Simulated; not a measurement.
# C₄H₂Cl₂Zr: a spread of methods and bases

Aim: run C₄H₂Cl₂Zr under a spread of inputs, and see what each costs and gives.

The runs use an electronic-structure code, Gaussian basis; the settings change from run to run.

**1. The relaxed structure**

An earlier PBE0-D4 in a triple-zeta def2 set relaxation fixed the geometry. Zr takes a core potential in def2 sets; no spin-orbit term is included.

SMILES `C#[C][Zr]([Cl])([Cl])[C]#C`, 9 atoms, charge 0, spin multiplicity 1.

Atoms are counted from 1 here; the program's logs count them from 0.

Bond lengths: C1–C2 1.216 Å, C1–H8 1.068 Å, C2–Zr3 2.157 Å, Zr3–Cl4 2.323 Å, Zr3–Cl5 2.323 Å, Zr3–C6 2.157 Å, C6–C7 1.216 Å, C7–H9 1.068 Å. Angles: C2–C1–H8 179.9°, C1–C2–Zr3 179.1°, C2–Zr3–Cl4 109.2°, C2–Zr3–Cl5 109.1°, C2–Zr3–C6 108.4°, Cl4–Zr3–Cl5 111.8°, Cl4–Zr3–C6 109.1°, Cl5–Zr3–C6 109.2°, Zr3–C6–C7 179.1°, C6–C7–H9 179.9°.

Coordinates:

```xyz
9
charge 0, multiplicity 1
C     0.3293   -2.4632    1.4810
C    -0.1372   -1.4449    1.0077
Zr   -0.9342    0.3692    0.1552
Cl   -2.7771   -0.1518   -1.1594
Cl   -1.4855    1.8373    1.8689
C     0.5868    1.2667   -1.0834
C     1.4561    1.7574   -1.7778
H     0.7410   -3.3572    1.8948
H     2.2207    2.1865   -2.3870
```

**2. RPBE/def2-TZVPP**

Set apart from the defaults: charge +1, multiplicity 2.

in.yaml reads:

```yaml
crystal:
  periodic: [false, false, false]
  atoms:
    - {symbol: C, position_ang: [0.329329, -2.463204, 1.481048]}
    - {symbol: C, position_ang: [-0.137196, -1.444917, 1.007667]}
    - {symbol: Zr, position_ang: [-0.934164, 0.369245, 0.155213]}
    - {symbol: Cl, position_ang: [-2.777091, -0.151779, -1.159366]}
    - {symbol: Cl, position_ang: [-1.485468, 1.837281, 1.868935]}
    - {symbol: C, position_ang: [0.586811, 1.266678, -1.083440]}
    - {symbol: C, position_ang: [1.456117, 1.757415, -1.777793]}
    - {symbol: H, position_ang: [0.740966, -3.357198, 1.894783]}
    - {symbol: H, position_ang: [2.220685, 2.186491, -2.387037]}
basis:
  gaussian: {orbitals: def2-TZVPP}
total_charge: 1
magnetization: {spin_polarized: true, initial_magnetization: 1}
hamiltonian: {xc: {name: RPBE}}
output: {forces: true}
```

Launch:

```
$ dft run in.yaml --threads 4 --pin off --events-out ev --progress --plain --max-ram 11315MiB
```

Output, cut to the lines that bear on the results:

```text
Functional definition: RPBE
  name "RPBE"
  cite "Hammer, Hansen & Nørskov, Phys. Rev. B 59, 7413 (1999) doi:10.1103/PhysRevB.59.7413"
  cite "Perdew, Burke & Ernzerhof, Phys. Rev. Lett. 77, 3865 (1996) doi:10.1103/PhysRevLett.77.3865"
[...]
1738 factors; their error is unknown
[...]
mean field -30499.45268441 eV, -1120.8342128806 hartree, gradient 4.4e-6 eV, S^2 0.755352; 10 other end points of the search recorded, 0 dependent functions left out
[...]
reference -30499.45274607 eV, -1120.8342151466 hartree; 36, 35 occupied and 256, 257 virtual orbitals, 1738 factors
Total energy: -30499.45274607 eV, -1120.8342151466 hartree
Atom 0 at     0.329329    -2.463204     1.481048 Å, force     1.046558    -2.272133     1.058657 eV/Å
Atom 1 at    -0.137196    -1.444917     1.007667 Å, force    -0.815242     1.882501    -0.868843 eV/Å
Atom 2 at    -0.934164     0.369245     0.155213 Å, force    -1.051418     0.415479     0.174396 eV/Å
Atom 3 at    -2.777091    -0.151779    -1.159366 Å, force    -0.016325    -0.009040    -0.057357 eV/Å
Atom 4 at    -1.485468     1.837281     1.868935 Å, force     0.010828     0.011422     0.058619 eV/Å
Atom 5 at     0.586811     1.266678    -1.083440 Å, force    -1.575595    -0.938125     1.265359 eV/Å
Atom 6 at     1.456117     1.757415    -1.777793 Å, force     1.941116     1.091354    -1.555650 eV/Å
Atom 7 at     0.740966    -3.357198     1.894783 Å, force     0.159107    -0.354503     0.164777 eV/Å
Atom 8 at     2.220685     2.186491    -2.387037 Å, force     0.300971     0.173045    -0.239958 eV/Å
Dipole moment:     1.106985    -0.437589    -0.184027 e Å
```

Run time: 2.8 min. Hardware: 4 threads of Intel Xeon at 2.50GHz, shared host; peak memory 1.2 GiB.

Largest force 2.716 eV/Å, ⟨S²⟩ 0.755.

**3. SPW92/def2-TZVPD**

Set apart from the defaults: a grid of angular degree 11, a point charge of 0.50 e beside it.

in.yaml: that of step 2 with these lines changed.

```diff
@@ -13,6 +13,4 @@
 basis:
-  gaussian: {orbitals: def2-TZVPP}
-total_charge: 1
-magnetization: {spin_polarized: true, initial_magnetization: 1}
-hamiltonian: {xc: {name: RPBE}}
+  gaussian: {orbitals: def2-TZVPD, final_grid: {core_spheres: 5, valence_spheres: 4, degree: 11}, point_charges: [{charge: 0.50, position_ang: [5.070, 0.292, 0.836]}]}
+hamiltonian: {xc: {name: SPW92}}
 output: {forces: true}
```

Same command.

Output, cut to the lines that bear on the results:

```text
Functional definition: SPW92
  name "SPW92"
  cite "Dirac, Proc. Camb. Phil. Soc. 26, 376 (1930) doi:10.1017/S0305004100016108"
  cite "Slater, Phys. Rev. 81, 385 (1951) doi:10.1103/PhysRev.81.385"
  cite "Perdew & Wang, Phys. Rev. B 45, 13244 (1992) doi:10.1103/PhysRevB.45.13244"
[...]
1679 factors; their error is unknown
[...]
mean field -30387.22247531 eV, -1116.7098287685 hartree, gradient 7.9e-5 eV, S^2 0.000000; 0 other end points of the search recorded, 0 dependent functions left out
[...]
reference -30387.22254025 eV, -1116.7098311549 hartree; 36, 36 occupied and 262, 262 virtual orbitals, 1679 factors
Total energy: -30387.22254025 eV, -1116.7098311549 hartree
Atom 0 at     0.329329    -2.463204     1.481048 Å, force     0.152486    -0.264708     0.123025 eV/Å
Atom 1 at    -0.137196    -1.444917     1.007667 Å, force    -0.406426     0.803664    -0.310881 eV/Å
Atom 2 at    -0.934164     0.369245     0.155213 Å, force    -0.495750     0.042440     0.036682 eV/Å
Atom 3 at    -2.777091    -0.151779    -1.159366 Å, force     0.433557     0.036997     0.195487 eV/Å
Atom 4 at    -1.485468     1.837281     1.868935 Å, force     0.224099    -0.249444    -0.255696 eV/Å
Atom 5 at     0.586811     1.266678    -1.083440 Å, force    -0.617263    -0.273543     0.502773 eV/Å
Atom 6 at     1.456117     1.757415    -1.777793 Å, force     0.275461     0.120524    -0.161512 eV/Å
Atom 7 at     0.740966    -3.357198     1.894783 Å, force     0.173728    -0.384917     0.156848 eV/Å
Atom 8 at     2.220685     2.186491    -2.387037 Å, force     0.297357     0.170021    -0.285895 eV/Å
Dipole moment:     0.158662    -0.154736    -0.071570 e Å
```

It took 6 s on 4 threads of Intel Xeon at 2.50GHz, shared host; peak memory 0.53 GiB.

Largest force 0.953 eV/Å, dipole 1.12 D.

**4. B97M-V/x2c-TZVPPall**

Options: charge -1, multiplicity 2.

in.yaml: that of step 3 with these lines changed.

```diff
@@ -13,4 +13,6 @@
 basis:
-  gaussian: {orbitals: def2-TZVPD, final_grid: {core_spheres: 5, valence_spheres: 4, degree: 11}, point_charges: [{charge: 0.50, position_ang: [5.070, 0.292, 0.836]}]}
-hamiltonian: {xc: {name: SPW92}}
+  gaussian: {orbitals: x2c-TZVPPall}
+total_charge: -1
+magnetization: {spin_polarized: true, initial_magnetization: 1}
+hamiltonian: {xc: {name: B97M-V}}
 output: {forces: true}
```

The command is unchanged.

Output, cut to the lines that bear on the results:

```text
Functional definition: B97M-V
  name "B97M-V"
  cite "Mardirossian & Head-Gordon, J. Chem. Phys. 142, 074111 (2015) doi:10.1063/1.4907719"
  cite "Becke, J. Chem. Phys. 107, 8554 (1997) doi:10.1063/1.475007"
  cite "Vydrov & Van Voorhis, J. Chem. Phys. 133, 244103 (2010) doi:10.1063/1.3521275"
  # Of w^i u^j: cxij and so on, Table III.
[...]
  gx(w, u) = cx00 + cx01*u + cx02*u^2 + (cx10 + cx11*u)*w
  gss(w, u) = css00 + css02*u^2 + css10*w + (css32*w^3 + css42*w^4)*u^2
  gos(w, u) = cos00 + cos01*u + cos03*u^3 + cos10*w + cos32*w^3*u^2
[...]
      + integral(e_c_pw_mod_opposite_spin*gos(b97_w_opposite, b97_u_opposite)) + vv10(b, c)
1971 factors; their error is unknown
[...]
mean field -127201.32313390 eV, -4674.5624050172 hartree, gradient 5.0e-6 eV, S^2 0.756124; 5 other end points of the search recorded, 0 dependent functions left out
[...]
Total energy: -127201.32323333 eV, -4674.5624086712 hartree
Relativity: scalar
Atom 0 at     0.329329    -2.463204     1.481048 Å, force     0.504240    -1.322764     0.654352 eV/Å
Atom 1 at    -0.137196    -1.444917     1.007667 Å, force     0.092708     0.451861    -0.336929 eV/Å
Atom 2 at    -0.934164     0.369245     0.155213 Å, force     0.186463    -0.074003    -0.031514 eV/Å
Atom 3 at    -2.777091    -0.151779    -1.159366 Å, force    -1.065018    -0.398961    -0.886120 eV/Å
Atom 4 at    -1.485468     1.837281     1.868935 Å, force    -0.217713     0.906459     1.100100 eV/Å
Atom 5 at     0.586811     1.266678    -1.083440 Å, force    -0.143043    -0.431884     0.345631 eV/Å
Atom 6 at     1.456117     1.757415    -1.777793 Å, force     1.046592     0.708774    -0.913782 eV/Å
Atom 7 at     0.740966    -3.357198     1.894783 Å, force    -0.146925     0.287056    -0.125368 eV/Å
Atom 8 at     2.220685     2.186491    -2.387037 Å, force    -0.257304    -0.126538     0.193629 eV/Å
Dipole moment:    -0.186060     0.073577     0.031006 e Å
```

It took 2.3 min on 4 threads of Intel Xeon at 2.50GHz, shared host; peak memory 1.8 GiB.

Largest force 1.560 eV/Å, ⟨S²⟩ 0.756.

**5. wB97M-V/def2-TZVPP**

This run has unrestricted orbitals, the search for lower states set to off.

in.yaml: that of step 4 with these lines changed.

```diff
@@ -13,6 +13,6 @@
 basis:
-  gaussian: {orbitals: x2c-TZVPPall}
-total_charge: -1
-magnetization: {spin_polarized: true, initial_magnetization: 1}
-hamiltonian: {xc: {name: B97M-V}}
+  gaussian: {orbitals: def2-TZVPP}
+magnetization: {spin_polarized: true, initial_magnetization: 0}
+hamiltonian: {xc: {name: wB97M-V}}
+scf: {lower_state_search: off}
 output: {forces: true}
```

The command is unchanged.

Output, cut to the lines that bear on the results:

```text
Functional definition: wB97M-V
  name "wB97M-V"
  cite "Mardirossian & Head-Gordon, J. Chem. Phys. 144, 214110 (2016) doi:10.1063/1.4952647"
  cite "Becke, J. Chem. Phys. 107, 8554 (1997) doi:10.1063/1.475007"
  cite "Vydrov & Van Voorhis, J. Chem. Phys. 133, 244103 (2010) doi:10.1063/1.3521275"
  # Of w^i u^j: cxij and so on, Table III.
[...]
  gx(w, u) = 1 - cx + cx01*u + cx10*w
  gss(w, u) = css00 + css04*u^4 + css10*w + css20*w^2 + css43*w^4*u^3
  gos(w, u) = cos00 + cos10*w + (cos20 + cos21*u)*w^2 + (cos60 + cos61*u)*w^6
[...]
      + integral(e_c_pw_mod_opposite_spin*gos(b97_w_opposite, b97_u_opposite)) + vv10(b, c)
[...]
1788 factors; their error is unknown
363 factors; integrals over basis functions are off by at most 3.9e-5 eV
[...]
Atom 0 at     0.329329    -2.463204     1.481048 Å, force    -0.101638     0.236626    -0.116061 eV/Å
Atom 1 at    -0.137196    -1.444917     1.007667 Å, force     0.183314    -0.420668     0.201173 eV/Å
Atom 2 at    -0.934164     0.369245     0.155213 Å, force    -0.055416     0.021817     0.009108 eV/Å
Atom 3 at    -2.777091    -0.151779    -1.159366 Å, force    -0.058768    -0.016581    -0.041495 eV/Å
Atom 4 at    -1.485468     1.837281     1.868935 Å, force    -0.017826     0.046940     0.054300 eV/Å
Atom 5 at     0.586811     1.266678    -1.083440 Å, force     0.351902     0.209882    -0.288221 eV/Å
Atom 6 at     1.456117     1.757415    -1.777793 Å, force    -0.197330    -0.119743     0.162557 eV/Å
Atom 7 at     0.740966    -3.357198     1.894783 Å, force    -0.037514     0.076262    -0.033072 eV/Å
Atom 8 at     2.220685     2.186491    -2.387037 Å, force    -0.066724    -0.034535     0.051711 eV/Å
Dipole moment:     0.356521    -0.140902    -0.059231 e Å
Checks for a lower state left out: stability, starts, cluster_reference, orbital_swaps, neighbouring_geometries, increment
```

Run time: 40 s. Hardware: 4 threads of Intel Xeon at 2.50GHz, shared host; peak memory 1.4 GiB.

Largest force 0.501 eV/Å, dipole 1.86 D, ⟨S²⟩ 0.000.

**6. revPBE/cc-pVTZ-DK**

Set apart from the defaults: coordinates scaled by 0.96, D3(BJ) with three-body dispersion.

in.yaml reads:

```yaml
crystal:
  periodic: [false, false, false]
  atoms:
    - {symbol: C, position_ang: [0.316156, -2.364676, 1.421806]}
    - {symbol: C, position_ang: [-0.131708, -1.387120, 0.967360]}
    - {symbol: Zr, position_ang: [-0.896797, 0.354475, 0.149004]}
    - {symbol: Cl, position_ang: [-2.666008, -0.145708, -1.112992]}
    - {symbol: Cl, position_ang: [-1.426049, 1.763790, 1.794178]}
    - {symbol: C, position_ang: [0.563339, 1.216011, -1.040102]}
    - {symbol: C, position_ang: [1.397872, 1.687118, -1.706681]}
    - {symbol: H, position_ang: [0.711328, -3.222911, 1.818992]}
    - {symbol: H, position_ang: [2.131857, 2.099031, -2.291555]}
basis:
  gaussian: {orbitals: cc-pVTZ-DK}
hamiltonian: {xc: {name: revPBE}, dispersion: d3bjatm}
output: {forces: true}
```

The command is unchanged.

Output, cut to the lines that bear on the results:

```text
Functional definition: revPBE
  name "revPBE"
  cite "Zhang & Yang, Phys. Rev. Lett. 80, 890 (1998) doi:10.1103/PhysRevLett.80.890"
  cite "Perdew, Burke & Ernzerhof, Phys. Rev. Lett. 77, 3865 (1996) doi:10.1103/PhysRevLett.77.3865"
[...]
1876 factors; their error is unknown
[...]
mean field -127213.70765067 eV, -4675.0175276140 hartree, gradient 3.9e-5 eV, S^2 0.000000; 0 other end points of the search recorded, 0 dependent functions left out
[...]
reference -127213.70774067 eV, -4675.0175309215 hartree; 50, 50 occupied and 243, 243 virtual orbitals, 1876 factors
Total energy: -127214.34667115 eV, -4675.0410111835 hartree
Relativity: scalar
Atom 0 at     0.316156    -2.364676     1.421806 Å, force     1.839258    -4.017792     1.866569 eV/Å
Atom 1 at    -0.131708    -1.387120     0.967360 Å, force    -1.907268     4.063260    -1.872084 eV/Å
Atom 2 at    -0.896797     0.354475     0.149004 Å, force     0.255470    -0.101357    -0.043089 eV/Å
Atom 3 at    -2.666008    -0.145708    -1.112992 Å, force    -1.819122    -0.521774    -1.306865 eV/Å
Atom 4 at    -1.426049     1.763790     1.794178 Å, force    -0.536720     1.453749     1.699750 eV/Å
Atom 5 at     0.563339     1.216011    -1.040102 Å, force    -3.505497    -1.926115     2.767008 eV/Å
Atom 6 at     1.397872     1.687118    -1.706681 Å, force     3.428549     1.936907    -2.739522 eV/Å
Atom 7 at     0.711328    -3.222911     1.818992 Å, force     0.786571    -1.702659     0.788325 eV/Å
Atom 8 at     2.131857     2.099031    -2.291555 Å, force     1.458759     0.815782    -1.160093 eV/Å
Dipole moment:     0.347417    -0.137304    -0.057708 e Å
```

Wall time 11 s (4 threads of Intel Xeon at 2.50GHz, shared host); peak memory 0.61 GiB.

Largest force 4.864 eV/Å, dipole 1.82 D.

(Continued in part 2 of 2.)
